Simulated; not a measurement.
A first try at a point defect in a supercell of CuI, space group F-43m, using the program's Python interface.

Input file `cui.xyz`:
```text
2
Lattice="0.0 3.0315 3.0315 3.0315 0.0 3.0315 3.0315 3.0315 0.0" Properties=species:S:1:pos:R:3 pbc="T T T"
Cu    1.51575000    1.51575000    1.51575000
I     0.00000000    0.00000000    0.00000000
```

The cells in order, each with its output:

**Cell 1**
```python
from dataclasses import dataclass

import dft as az
import numpy as np
```

**Cell 2**
```python
@dataclass(frozen=True)
class Options:
    xc: str = "r2scan"
    mesh: tuple[int, ...] = (2, 2, 2)
    max_scf: int = 2
    occupations: str = "gaussian"
    width_ev: float = 0.05
```

**Cell 3**
```python
cfg = Options()
```

**Cell 4**
```python
crystal = az.Crystal.from_extxyz("cui.xyz")
host = crystal.supercell(2)
defective = host.substitution("Cu", at=(0.0, 0.0, 0.0), replaces="I")
```

**Cell 5**
```python
def settled(structure):
    return (
        structure.calculation()
        .functional(cfg.xc)
        .basis(21 * az.Ha)
        .kpoints(*cfg.mesh)
        .scf(max_iterations=cfg.max_scf)
        .occupations(cfg.occupations, width=cfg.width_ev)
        .band_table()
    )
```

**Cell 6**
```python
# the dielectric constant is a typed guess; take it from a response run in earnest
perfect = settled(host).run().report
calculation = settled(defective)
calculation = calculation.charge(-2)
calculation = calculation.charged_corrections(epsilon=5.0)
calculation = calculation.forces()
out = calculation.run()
summary = out.report

summary["kweights"]
```
Output:
```text
Traceback (most recent call last):
  File "<cell 6>", line 2, in <module>
    perfect = settled(host).run().report
              ~~~~~~~~~~~~~~~~~^^
  ...
dft.NonConvergedError: did not converge after 2 iterations: onsite_residual = 5.21e-1 (threshold 1.00e-7), under the density mixer `msr1`, which `scf.mixing.algorithm: auto` chose by the deck's other keys (type `scf.mixing.algorithm: msr1` to keep it); raise `scf.max_iter`, which need not help a stalled SCF, or adjust the mixing (`scf.mixing`) or, under a smearing, its width (`scf.occupations.width`, in either direction: another width is another result); this SCF holds its density and magnetisation to the symmetry operations that it keeps, and cannot end on a state that breaks one of them: if the state sought breaks one, re-run with `crystal.symmetry.detect: false`, without `crystal.symmetry.time_reversal: true`, on a non-collinear deck whose state breaks time reversal, with `crystal.symmetry.time_reversal: false` beside it (there exact exchange or a DFT+U term alone can polarise the run; a magnetic state wants starting moments), where the deck allows it (that run may end on another state, and need not converge either); this run sums exchange and correlation on more points than the dense box has (`basis.xc_grid`), where a deck that converges on the dense box may not converge: [...]
```

Find the fault and give the corrected session.

The fault: the SCF is allowed too few iterations. The change:

```diff
--- before
+++ after
@@
     mesh: tuple[int, ...] = (2, 2, 2)
-    max_scf: int = 2
     occupations: str = "gaussian"
@@
         .kpoints(*cfg.mesh)
-        .scf(max_iterations=cfg.max_scf)
         .occupations(cfg.occupations, width=cfg.width_ev)
```

Run as a notebook:

(earlier cells as before)

```python
@dataclass(frozen=True)
class Options:
    xc: str = "r2scan"
    mesh: tuple[int, ...] = (2, 2, 2)
    occupations: str = "gaussian"
    width_ev: float = 0.05
```

```python
cfg = Options()
```

```python
crystal = az.Crystal.from_extxyz("cui.xyz")
host = crystal.supercell(2)
defective = host.substitution("Cu", at=(0.0, 0.0, 0.0), replaces="I")
```

```python
def settled(structure):
    return (
        structure.calculation()
        .functional(cfg.xc)
        .basis(21 * az.Ha)
        .kpoints(*cfg.mesh)
        .occupations(cfg.occupations, width=cfg.width_ev)
        .band_table()
    )
```

```python
# the dielectric constant is a typed guess; take it from a response run in earnest
perfect = settled(host).run().report
calculation = settled(defective)
calculation = calculation.charge(-2)
calculation = calculation.charged_corrections(epsilon=5.0)
calculation = calculation.forces()
out = calculation.run()
summary = out.report

summary["kweights"]
```

    [0.125, 0.5, 0.375]

```python
summary["published_state_doubts"]
```

    []

```python
summary["n_iterations"], summary["closed_by"]
```

    (14, 'deck_thresholds')

```python
n_host, n_defect = len(perfect["lattice"]["sites"]), len(summary["lattice"]["sites"])
print(f"perfect cell: {n_host} atoms, F = {perfect['free_energy_ev']:.4f} eV")
print(f"defect cell:  {n_defect} atoms, F = {summary['free_energy_ev']:.4f} eV")
# chemical potentials are still to be added to this difference
print(f"difference {summary['free_energy_ev'] - perfect['free_energy_ev']:.4f} eV (no chemical potentials)")
print(f"point-charge correction {out.charged_corrections().monopole_ev:.3f} eV at charge {-2:+d}")
```

    perfect cell: 16 atoms, F = -113276.9263 eV
    defect cell:  16 atoms, F = -112358.4531 eV
    difference 918.4733 eV (no chemical potentials)
    point-charge correction 2.178 eV at charge -2

```python
for label, run in (("perfect", perfect), ("defect", summary)):
    levels, filled = np.array(run["eigenvalues_ev"][0]), np.array(run["occupations"][0])
    top = int(np.argmin(np.abs(levels - run["fermi_energy_ev"])))
    window = slice(max(top - 3, 0), top + 4)
    print(label, "levels near E_F at the first k-point:", ", ".join(f"{e - run['fermi_energy_ev']:.2f} ({f:.2f})" for e, f in zip(levels[window], filled[window])))
```

    perfect levels near E_F at the first k-point: -0.81 (2.00), -0.81 (2.00), -0.81 (2.00), 0.80 (0.00), 1.74 (0.00), 1.74 (0.00), 1.74 (0.00)
    defect levels near E_F at the first k-point: -2.10 (2.00), -2.02 (2.00), -2.02 (2.00), -0.41 (2.00), 0.41 (0.00), 0.41 (0.00), 0.41 (0.00)

Reading the output:
- Absolute energies stand on the zero of these potentials, so only differences at equal settings mean something. A total without «per atom» is that of the whole cell that was run.
- Spin is left out of this run.
- The computed bands are complete only to about 4.6 eV above the Fermi level.
- Energy and stress may still move on a finer k-point mesh.
- Of the deposited cell: the entry's cell lengths or inner coordinates differ somewhat from later room-temperature determinations.
- The atoms stand at ideal sites; relaxing them can change energy and levels by an eV or more.
- The difference holds no chemical potentials.
- In a crystal with a gap the Fermi level's place inside it depends on smearing and mesh.
- Each cell's levels count from its own Fermi level and aren't aligned; one k-point can hide that the defect cell is metallic.
- Without a Hubbard U or exact exchange, semilocal functionals often make such 3d compounds metallic or too weakly gapped.
- The structure is a deposited one; some such entries were measured under pressure or heat, so a shift against it needn't be the functional's error alone.
- Levels are Kohn-Sham eigenvalues on this mesh, without spin-orbit coupling.
- The supercell is small, so the defect meets its images and the energies aren't those of an isolated defect; a partly filled defect level may also lower its energy by spin or distortion. For a charged cell the difference holds no correction, alignment or term for the electrons' reservoir.
- Wall time of the script: 3.1 min on 1 thread of Arm Neoverse N1 (shared host), peak memory 2.4 GiB.
